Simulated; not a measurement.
# MoPt: which structure is lowest, part 3 of 3

Aim: relax 3 candidate structures of MoPt by the same steps and rank them by energy.

DFT PBE, scalar-relativistic, plane waves, PAW.

## 10. Full relaxation (candidate C)

File input.yaml:

```yaml
crystal:
  lattice:
    - [0.0, 3.1577964811, 3.1577964811]
    - [3.1577964811, 0.0, 3.1577964811]
    - [3.1577964811, 3.1577964811, 0.0]
  atoms:
    - { symbol: Mo, position: [0.5, 0.5, 0.5] }
    - { symbol: Mo, position: [0.75, 0.75, 0.75] }
    - { symbol: Pt, position: [0.0, 0.0, 0.0] }
    - { symbol: Pt, position: [0.25, 0.25, 0.25] }
basis:
  ecutwfc: 420
kpoints:
  mp_grid: { grid: [12, 12, 12] }
hamiltonian:
  xc: pbe
scf:
  occupations: { method: gaussian, width: 0.1 }
output:
  forces: true
  stress: true
  eigenvalues: true
relax:
  adjacent_minimum: "off"
  f_tol: 0.01
  max_steps: 80
  cell: { stress_tol: 0.05 }
```

On the command line:

```sh
dft run input.yaml --threads 1 --pin off --max-ram 2560MiB --backend cpu --events-out ev --progress --plain --runs-dir out
```

What it wrote:

```text
Warning: RAYON_NUM_THREADS=1 ignored (pool sized by the plan → 1); use --threads N
Engine: dft, x86_64-unknown-linux-gnu
Pseudopotentials: kind: paw
Pseudopotential: Mo, paw, valence charge 14, recommended cutoff 420 eV (normal), Mo.paw
Pseudopotential: Pt, paw, valence charge 18, recommended cutoff 420 eV (normal), Pt.paw
Functional definition: PBE
  parameter kappa = 0.804
  parameter beta = 0.06672455060314922
  exchange = pbe_x(kappa = kappa, mu = beta*pi^2/3)
  correlation = pbe_c(beta = beta)
Crystal: 4 atoms, lattice volume = 62.977 Å³
Basis set: ecut = 420 eV, 1243 PW (Γ), exchange–correlation on 60×60×60 points (8 copies of the dense FFT grid, shifted against one another)
Bands: 39, of which v1, the nominal top of the filled ones, is band 32 counted from 1 (31 counted from 0)
Symmetry: 48 space group operations
Space group: Fd-3m (ITA 227), of the structure as read, at distance tolerance 4.0e-5 Å
k-points: 72 of 1728
Non-local potential: Mo, projectors of the file, l = 0: 3, l = 1: 2, l = 2: 2, l = 3: 1
Non-local potential: Pt, projectors of the file, l = 0: 3, l = 1: 2, l = 2: 2, l = 3: 1
PAW form: soft (Blöchl's): semilocal exchange-correlation on the pseudo side does not see the compensation charge
PAW one-centre angular grid: Mo, 590 points (default); XC on 64 Gauss nodes
PAW one-centre angular grid: Pt, 590 points (default); XC on 64 Gauss nodes
Initial density: superposition of atomic densities (neutral atoms: chi_scale 0, normalization atom), corrected by the library's trained network
Initial wavefunctions: pseudopotential atomic-orbital guess
Functional: x = pbe(κ = 0.804, μ = 0.2195149727645171), c = pbe(β = 0.06672455060314922)
SCF iter   1: F=—  HF=-34958.042957 eV  |F-HF|=—  |Δ(HF+E_count)|=         —  Δρ=5.35e-3  dr2=1.74e-2  ethr=1.77e-3  ⟨swp⟩=5.2  Hψ=9312  notcnv=0
preconditioner: auto → Kerker (q_TF=auto, 2.736 Å⁻¹)  [metal: Δε(μ)=0.011 eV  Ē_g=5.568 eV  σ=0.100 eV  W_gap=0.06  n_scr=14 (ndim 8)  ℏωp=26.5 eV  f_vac=0.000  D(μ)=3.04/eV (n_scr^D=26)]
SCF iter   2: F=—  HF=-34958.045031 eV  |F-HF|=—  |Δ(HF+E_count)|=   2.07e-3  Δρ=3.12e-3  dr2=5.62e-3  ethr=2.72e-5  ⟨swp⟩=2.0  Hψ=4064  notcnv=0
SCF iter   3: F=—  HF=-34958.044558 eV  |F-HF|=—  |Δ(HF+E_count)|=   4.73e-4  Δρ=3.62e-4  dr2=4.62e-5  ethr=8.79e-6  ⟨swp⟩=2.1  Hψ=3690  notcnv=0
SCF iter   4: F=—  HF=-34958.044576 eV  |F-HF|=—  |Δ(HF+E_count)|=   1.80e-5  Δρ=7.54e-5  dr2=1.83e-6  ethr=7.22e-8  ⟨swp⟩=2.0  Hψ=3279  notcnv=0
iter 5 did not close the SCF: its close was put off for the readings that it lacked (scf_convergence_deferred on its scf_iter line)
SCF iter   5: F=-34958.044576 eV  HF=-34958.044576 eV  |F-HF|=1.61e-8  |Δ(HF+E_count)|=   5.15e-7  Δρ=1.26e-5  dr2=6.95e-8  ethr=2.86e-9  ⟨swp⟩=2.0  Hψ=4879  notcnv=0
SCF iter   6: F=-34958.044576 eV  HF=-34958.044576 eV  |F-HF|=1.24e-10  |Δ(HF+E_count)|=   8.25e-9  Δρ=2.61e-6  dr2=2.02e-9  ethr=1.09e-10  ⟨swp⟩=5.1  Hψ=9749  notcnv=0
SCF 1 converged in 6 iterations: F = -34958.044576 eV  dr2 = 2.02e-9
relax step   1: F+E_penalty+E_count = -34958.04457632 eV  Δ(F+E_penalty+E_count) = +0.000e0 eV  max|allowed force component| = 2.197e-17 eV/Å  Δτ_max = 0.0000 Å  P = +0.107 GPa  Ω = 62.977 Å³  (6 SCF iters, dr2 threshold 1.00e-7 eV, accepted)
Crystal: 4 atoms, lattice volume = 63.062 Å³
Initial density: handed on by an earlier stage of this run
Initial wavefunctions: those handed on with the density
iter 1 solved again at ethr=8.76e-8 eV; its pass at ethr=3.10e-3 eV (dr2=5.61e-5 eV) is discarded
SCF iter   1: F=—  HF=-34958.044518 eV  |F-HF|=—  |Δ(HF+E_count)|=         —  Δρ=2.22e-4  dr2=6.29e-5  ethr=8.76e-8  ⟨swp⟩=2.4  Hψ=11092  notcnv=0
preconditioner: auto → Kerker (q_TF=auto, 2.735 Å⁻¹)  [metal: Δε(μ)=0.014 eV  Ē_g=5.532 eV  σ=0.100 eV  W_gap=0.08  n_scr=14 (ndim 8)  ℏωp=26.5 eV  f_vac=0.000  D(μ)=3.11/eV (n_scr^D=26)]
SCF iter   2: F=—  HF=-34958.044514 eV  |F-HF|=—  |Δ(HF+E_count)|=   4.58e-6  Δρ=1.12e-4  dr2=1.61e-5  ethr=8.76e-8  ⟨swp⟩=1.1  Hψ=2813  notcnv=0
SCF iter   3: F=—  HF=-34958.044508 eV  |F-HF|=—  |Δ(HF+E_count)|=   5.62e-6  Δρ=1.67e-5  dr2=2.19e-7  ethr=2.52e-8  ⟨swp⟩=1.4  Hψ=2865  notcnv=0
iter 4 did not close the SCF: its close was put off for the readings that it lacked (scf_convergence_deferred on its scf_iter line)
SCF iter   4: F=-34958.044508 eV  HF=-34958.044508 eV  |F-HF|=2.49e-9  |Δ(HF+E_count)|=   4.70e-8  Δρ=2.88e-6  dr2=5.63e-9  ethr=3.42e-10  ⟨swp⟩=2.7  Hψ=4908  notcnv=0
iter 5 did not close the SCF: its close was put off for the readings that it lacked (scf_convergence_deferred on its scf_iter line)
SCF iter   5: F=-34958.044508 eV  HF=-34958.044508 eV  |F-HF|=7.28e-11  |Δ(HF+E_count)|=  6.40e-10  Δρ=4.91e-7  dr2=1.52e-10  ethr=8.79e-12  ⟨swp⟩=2.2  Hψ=4769  notcnv=0
SCF iter   6: F=-34958.044508 eV  HF=-34958.044508 eV  |F-HF|=2.18e-11  |Δ(HF+E_count)|=  7.28e-12  Δρ=1.32e-7  dr2=8.48e-12  ethr=1.00e-12  ⟨swp⟩=1.0  Hψ=5907  notcnv=0
SCF 2 converged in 6 iterations: F = -34958.044508 eV  dr2 = 8.48e-12
relax step   2: F+E_penalty+E_count = -34958.04450822 eV  Δ(F+E_penalty+E_count) = +6.810e-5 eV  max|allowed force component| = 1.278e-16 eV/Å  Δτ_max = 0.0000 Å  P = -0.241 GPa  Ω = 63.062 Å³  energy of the carried Pulay correction = -3.249e-5 eV  (6 SCF iters, dr2 threshold 2.88e-8 eV, rejected (line search))
Crystal: 4 atoms, lattice volume = 63.003 Å³
iter 1 solved again at ethr=4.20e-8 eV; its pass at ethr=3.10e-3 eV (dr2=2.69e-5 eV) is discarded
SCF iter   1: F=—  HF=-34958.044574 eV  |F-HF|=—  |Δ(HF+E_count)|=         —  Δρ=1.54e-4  dr2=2.99e-5  ethr=4.20e-8  ⟨swp⟩=2.4  Hψ=11094  notcnv=0
preconditioner: auto → Kerker (q_TF=auto, 2.735 Å⁻¹)  [metal: Δε(μ)=0.013 eV  Ē_g=5.536 eV  σ=0.100 eV  W_gap=0.07  n_scr=14 (ndim 8)  ℏωp=26.5 eV  f_vac=0.000  D(μ)=3.11/eV (n_scr^D=26)]
SCF iter   2: F=—  HF=-34958.044573 eV  |F-HF|=—  |Δ(HF+E_count)|=   9.25e-7  Δρ=7.74e-5  dr2=7.69e-6  ethr=4.20e-8  ⟨swp⟩=1.1  Hψ=2813  notcnv=0
SCF iter   3: F=—  HF=-34958.044574 eV  |F-HF|=—  |Δ(HF+E_count)|=   7.39e-7  Δρ=1.15e-5  dr2=1.03e-7  ethr=1.20e-8  ⟨swp⟩=1.4  Hψ=2858  notcnv=0
SCF iter   4: F=—  HF=-34958.044575 eV  |F-HF|=—  |Δ(HF+E_count)|=   1.26e-6  Δρ=1.99e-6  dr2=2.68e-9  ethr=1.61e-10  ⟨swp⟩=2.7  Hψ=4869  notcnv=0
SCF iter   5: F=—  HF=-34958.044575 eV  |F-HF|=—  |Δ(HF+E_count)|=  2.55e-10  Δρ=3.35e-7  dr2=6.90e-11  ethr=4.19e-12  ⟨swp⟩=2.2  Hψ=4700  notcnv=0
SCF iter   6: F=-34958.044575 eV  HF=-34958.044575 eV  |F-HF|=0.00e0  |Δ(HF+E_count)|=  7.28e-12  Δρ=9.06e-8  dr2=3.99e-12  ethr=1.00e-12  ⟨swp⟩=4.0  Hψ=8740  notcnv=0
SCF 3 converged in 6 iterations: F = -34958.044575 eV  dr2 = 3.99e-12
relax step   3: F+E_penalty+E_count = -34958.04457510 eV  Δ(F+E_penalty+E_count) = +1.223e-6 eV  max|allowed force component| = 1.295e-16 eV/Å  Δτ_max = 0.0000 Å  P = -0.000 GPa  Ω = 63.003 Å³  energy of the carried Pulay correction = -1.001e-5 eV  (6 SCF iters, accepted)
Initial wavefunctions: pseudopotential atomic-orbital guess (no wavefunctions were taken with the density)
iter 1 solved again at ethr=3.54e-8 eV; its pass at ethr=3.10e-3 eV (dr2=2.26e-5 eV) is discarded
SCF iter   1: F=—  HF=-34958.044584 eV  |F-HF|=—  |Δ(HF+E_count)|=         —  Δρ=1.29e-6  dr2=2.89e-10  ethr=3.54e-8  ⟨swp⟩=3.0  Hψ=16100  notcnv=0
eigensolver tolerance schedule: the retry pair's looser diagonalisation over-reported the residual by 78237.27 of it (diagonalisation noise at 8.33 of the residual, at the tolerance the schedule requests for it); recorded, not acted on — ethr = c·dr2/N_el stays at c = 1.0e-1
preconditioner: auto → Kerker (q_TF=auto, 2.735 Å⁻¹)  [metal: Δε(μ)=0.013 eV  Ē_g=5.537 eV  σ=0.100 eV  W_gap=0.07  n_scr=14 (ndim 8)  ℏωp=26.5 eV  f_vac=0.000  D(μ)=3.11/eV (n_scr^D=26)]
SCF iter   2: F=—  HF=-34958.044585 eV  |F-HF|=—  |Δ(HF+E_count)|=   5.86e-7  Δρ=5.90e-7  dr2=5.73e-11  ethr=1.00e-12  ⟨swp⟩=3.0  Hψ=6730  notcnv=0
iter 3 did not close the SCF: its close was put off for the readings that it lacked (scf_convergence_deferred on its scf_iter line)
SCF iter   3: F=-34958.044585 eV  HF=-34958.044585 eV  |F-HF|=7.28e-12  |Δ(HF+E_count)|=  7.28e-12  Δρ=3.35e-7  dr2=1.77e-11  ethr=1.00e-12  ⟨swp⟩=1.0  Hψ=2808  notcnv=0
iter 4 did not close the SCF: its close was put off for the readings that it lacked (scf_convergence_deferred on its scf_iter line)
SCF iter   4: F=-34958.044585 eV  HF=-34958.044585 eV  |F-HF|=0.00e0  |Δ(HF+E_count)|=    0.00e0  Δρ=1.57e-8  dr2=1.05e-13  ethr=1.00e-12  ⟨swp⟩=1.0  Hψ=2808  notcnv=0
iter 5 did not close the SCF: its close was put off for the readings that it lacked (scf_convergence_deferred on its scf_iter line)
SCF iter   5: F=-34958.044585 eV  HF=-34958.044585 eV  |F-HF|=7.28e-12  |Δ(HF+E_count)|=    0.00e0  Δρ=3.43e-9  dr2=5.05e-15  ethr=1.00e-12  ⟨swp⟩=1.0  Hψ=2808  notcnv=0
iter 6 did not close the SCF: its close was put off for the readings that it lacked (scf_convergence_deferred on its scf_iter line)
SCF iter   6: F=-34958.044585 eV  HF=-34958.044585 eV  |F-HF|=7.28e-12  |Δ(HF+E_count)|=    0.00e0  Δρ=8.99e-10  dr2=2.44e-16  ethr=1.00e-12  ⟨swp⟩=1.0  Hψ=2808  notcnv=0
SCF iter   7: F=-34958.044585 eV  HF=-34958.044585 eV  |F-HF|=0.00e0  |Δ(HF+E_count)|=    0.00e0  Δρ=4.31e-10  dr2=8.64e-17  ethr=1.00e-12  ⟨swp⟩=1.0  Hψ=5904  notcnv=0
SCF 4 converged in 7 iterations: F = -34958.044585 eV  dr2 = 8.64e-17
relax step   4: F+E_penalty+E_count = -34958.04458461 eV  Δ(F+E_penalty+E_count) = -9.515e-6 eV  max|allowed force component| = 1.226e-16 eV/Å  Δτ_max = 0.0000 Å  P = -0.000 GPa  Ω = 63.003 Å³  stress off target by 2.50e-4 GPa  SCF on the basis re-selected at this cell (its energy is not comparable with the rows above)  (7 SCF iters)
basis re-selected at this cell: Δ(F+E_penalty+E_count) = -9.515e-6 eV, ΔP = -0.000 GPa vs the last step (what re-selecting the basis moved, of the pressure what is left beyond the Pulay correction that the steps carried, after the strain that the cell walked since its last selection, with what the two solves' SCF thresholds leave and, on support functions, any second-order correction that the steps lacked; it is no measure of the basis error at this ecutwfc). This SCF's stress stands 2.50e-4 GPa from its target on what of the cell is left free (relax.cell.stress_tol is 5.00e-2 GPa) and its largest allowed force component is 1.23e-16 eV/Å (relax.f_tol is 1.00e-2 eV/Å): within both
SCF converged after 7 iterations
Free energy (F): -34958.044585 eV
Harris-Foulkes:  -34958.044585 eV  (|F-HF|=0.00e0)
Internal energy: -34958.029038 eV  (E = F + TS)
E sigma→0 (E₀):  -34958.036811 eV
Entropy (-TS):   -0.015546 eV (-3.887 meV/atom)
Fermi energy:    21.827825 eV
--- Per-component energies (eV) ---
  E_band       = -419.750809
  E_kinetic    = 2155.078576
  E_local      = -4742.712399  (includes V_loc(G=0)·N_el)
  E_nonlocal   = 682.606376
  E_hartree    = 1706.676575
  E_xc         = -890.712109
  E_vxc        = -1063.911744  (∫ρ·V_xc dr)
  E_paw        = -25309.758125  (= ΣΔE_a)
  E_vpaw       = -864.165236  (= ΣTr[D̂ρ^β])
  E_aug_tail   = 0.000470  (compensation charges beyond the density's cutoff)
  E_ewald      = -8559.208400
  E_smearing   = -0.015546  (= −TS)
  E_closure    = -0.000000  (closes the sum)
  Σ components = -34958.044585   (vs F -34958.044585, Δ=0.00e0)
--- Forces (eV/Å), atoms counted from 1 ---
  atom   1  Mo     0.00000000     0.00000000     0.00000000
  atom   2  Mo    -0.00000000    -0.00000000    -0.00000000
  atom   3  Pt    -0.00000000    -0.00000000    -0.00000000
  atom   4  Pt     0.00000000     0.00000000     0.00000000
  max |Σ_I F_I| component: 5.55e-17 eV/Å
--- Stress (GPa, compression-positive) ---
       -0.000250       0.000000      -0.000000
        0.000000      -0.000250       0.000000
       -0.000000       0.000000      -0.000250
  P = ⅓ Tr σ = -0.0003 GPa (-0.003 kbar)
--- Band table (eV; the first three rows and the last of 72) ---
  k-point 0: bands = ["-77.0097", "-76.9827", "-39.6074", "-39.3907", "-31.2916", "-31.2916", "-31.2916", "-31.1384", "-31.1384", "-31.1384", "-13.8128", "-13.8128", "-13.8128", "-13.3461", "-13.3461", "-13.3461", "12.7828", "15.4553", "15.4553", "17.1917", "17.1917", "17.1917", "17.6374", "17.6374", "17.6374", "19.5936", "19.5936", "19.5936", "20.1948", "20.1948", "22.3548", "22.3548", "23.6869", "23.6869", "23.6869", "23.7156", "23.7156", "27.5273", "28.7877"]
  k-point 1: bands = ["-77.0093", "-76.9830", "-39.6048", "-39.3935", "-31.2926", "-31.2926", "-31.2910", "-31.1389", "-31.1374", "-31.1374", "-13.8166", "-13.8166", "-13.8119", "-13.3476", "-13.3421", "-13.3421", "12.8899", "15.5216", "15.5216", "16.9960", "17.1364", "17.1364", "17.6863", "17.6863", "17.7521", "19.5557", "19.5557", "19.6606", "20.1844", "20.1844", "22.3457", "22.3457", "23.2297", "23.4754", "23.4754", "23.8124", "23.8124", "27.5072", "28.8778"]
  k-point 2: bands = ["-77.0083", "-76.9840", "-39.5971", "-39.4016", "-31.2954", "-31.2954", "-31.2891", "-31.1403", "-31.1347", "-31.1347", "-13.8265", "-13.8265", "-13.8098", "-13.3511", "-13.3316", "-13.3316", "13.1997", "15.7150", "15.7150", "16.6849", "17.0327", "17.0327", "17.7726", "17.7726", "17.8620", "19.4025", "19.4025", "19.8342", "20.2023", "20.2023", "22.1475", "22.2959", "22.2959", "23.1827", "23.1827", "23.8173", "23.8173", "27.5875", "28.7287"]
  k-point 71: bands = ["-76.9962", "-76.9962", "-39.5006", "-39.5006", "-31.3184", "-31.3184", "-31.2160", "-31.2160", "-31.1097", "-31.1097", "-13.9166", "-13.9166", "-13.5791", "-13.5791", "-13.2411", "-13.2411", "15.5196", "15.5196", "16.0941", "16.0941", "17.2470", "17.2470", "17.9953", "17.9953", "18.4308", "18.4308", "19.5997", "19.5997", "20.0456", "20.0456", "21.3714", "21.3714", "22.5525", "22.5525", "23.5497", "23.5497", "23.8282", "23.8282", "24.0662"]
--- Relaxed structure (3 steps of the walk, 2 accepted, 1 SCFs on fresh bases) ---
  F+E_penalty+E_count = -34958.04458461 eV   max|allowed force component| = 1.226e-16 eV/Å   (the final SCF, on the basis selected at the relaxed cell)
  cell:  # Å, volume = 63.0033 Å³
    - [-1.353458196237891e-35, 3.1582353205856024, 3.1582353205856024]
    - [3.1582353205856024, 3.1846075205597454e-36, 3.1582353205856024]
    - [3.1582353205856024, 3.1582353205856024, 8.757670681539296e-36]
  atoms:
    - { symbol: Mo, position: [0.5, 0.5, 0.5] }
    - { symbol: Mo, position: [0.75, 0.75, 0.75] }
    - { symbol: Pt, position: [-1.0522307939132536e-35, 6.392798408303164e-36, 8.536966818541492e-36] }
    - { symbol: Pt, position: [0.25, 0.25, 0.25] }
```

It took 43 s on 1 thread of Intel Xeon Platinum 8259CL at 2.50GHz (Skylake/Cascade Lake), shared host; peak memory 0.5 GiB.

Relaxation path:

| step | energy from step 1 (eV/cell) | largest force component (eV/Å) | pressure (GPa) | volume (Å³) |
| --- | --- | --- | --- | --- |
| 1 | 0.0000 | 0.0000 | 0.11 | 62.98 |
| 2 | 0.0001 | 0.0000 | -0.24 | 63.06 |
| 3 | 0.0000 | 0.0000 | 0.00 | 63.00 |
| 4 | 0.0000 | 0.0000 | 0.00 | 63.00 |

Step 1 is the start. Step 4 repeats the geometry before it on a plane-wave basis chosen anew for that cell, so its energy need not be comparable with the rows above. Step 2 was tried and not accepted.

Lengths and angles in the start's conventional setting:

|  | before | after | change |
| --- | --- | --- | --- |
| a (Å) | 6.316 | 6.316 | 0.0 % |
| b (Å) | 6.316 | 6.316 | 0.0 % |
| c (Å) | 6.316 | 6.316 | 0.0 % |
| volume (Å³/atom) | 15.74 | 15.75 | 0.0 % |
| shortest distance (Å) | 2.735 | 2.735 | 0.0 % |
| space group (0.01 Å) | Fd-3m | Fd-3m | same |

Forces and stress were held to the start's 48 operations: a distortion of lower symmetry was not tested.

## 11. What came out

This closing draws on all 3 parts.

Formation energies count from the elements, computed with the same settings in runs not shown here.

| candidate | start | space group at the end | atoms | volume (Å³/atom) | energy above the lowest (meV/atom) | gap on the mesh (eV) | formation energy (eV/atom) |
| --- | --- | --- | --- | --- | --- | --- | --- |
| A | structure listed in a database for this formula (Pmma, No. 51) | Pmma | 4 | 15.38 | 0.0 | 0.00 | -0.328 |
| B | structure listed in a database for this formula (P-6m2, No. 187) | P-6m2 | 2 | 15.49 | 165.2 | 0.00 | -0.163 |
| C | NaTl (B32) type (Fd-3m, No. 227) | Fd-3m | 4 | 15.75 | 339.8 | 0.00 | +0.011 |

**Reading.** The lowest is A, in Pmma; B follows 165 meV/atom higher. Other structures, not tried here, may lie lower. With -0.33 eV/atom the lowest lies under the elements, which doesn't yet make it stable against other compounds of them. The runs treat Pt without spin-orbit coupling.
